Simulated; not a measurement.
A run of the program is set up as follows.

The input input.yaml:

```yaml
crystal:
  lattice:
    - [3.763369, -0.03763369, 0.0]
    - [-0.03763369, 3.763369, 0.0]
    - [0.0, 0.0, 3.763369]
  atoms:
    - { symbol: Co, position: [0.5, 0.5, 0.5], spin: 2.0 }
    - { symbol: Na, position: [0.0, 0.0, 0.0] }
    - { symbol: O, position: [0.0, 0.5, 0.5] }
    - { symbol: O, position: [0.5, 0.0, 0.5] }
    - { symbol: O, position: [0.5, 0.5, 0.0] }
hamiltonian:
  xc: pbe
  pseudopotentials: { kind: paw }
magnetization:
  spin_polarized: true
kpoints:
  mp_grid: { grid: [5, 5, 5] }
scf:
  occupations: { method: fermi_dirac, width: 0.05 }
output:
  forces: true
  stress: true
  eigenvalues: true
  write_density: true
  write_potential: true
  elf: true
  volumetric_format: npy
relax:
  f_tol: 0.01
  max_steps: 40
```

Potentials or basis: built-in PAW.

Run with:

```sh
$ dft run input.yaml --threads 2 --pin off --max-ram 5632MiB --backend cpu --events-out ev --progress --plain --runs-dir out
```

(1) Estimate the band gap on the k mesh.

(2) Predict the absolute moment.

(3) Estimate the net moment.

(4) Estimate the site moments.

## Answers

(1) none (metal or under the smearing width).

(2) 3.13 μB per cell.

(3) 3.09 μB per cell.

(4) Co +1.62; Na +0.00; O +0.40 μB.

Caveat: the relaxation stopped at its first step, so nothing moved; a cell with one magnetic atom can't hold antiferromagnetic order, which such compounds often take; semilocal functionals often make such compounds metallic where correlation or magnetic order opens a gap, which also shifts bond lengths.

A run of the PBE relaxation behind this (5 atoms in its input) took 4.1 s of wall time on 2 threads of Arm Neoverse V2, with a peak memory of 0.37 GiB. The host was shared, so the time is rough. The program was a development build.
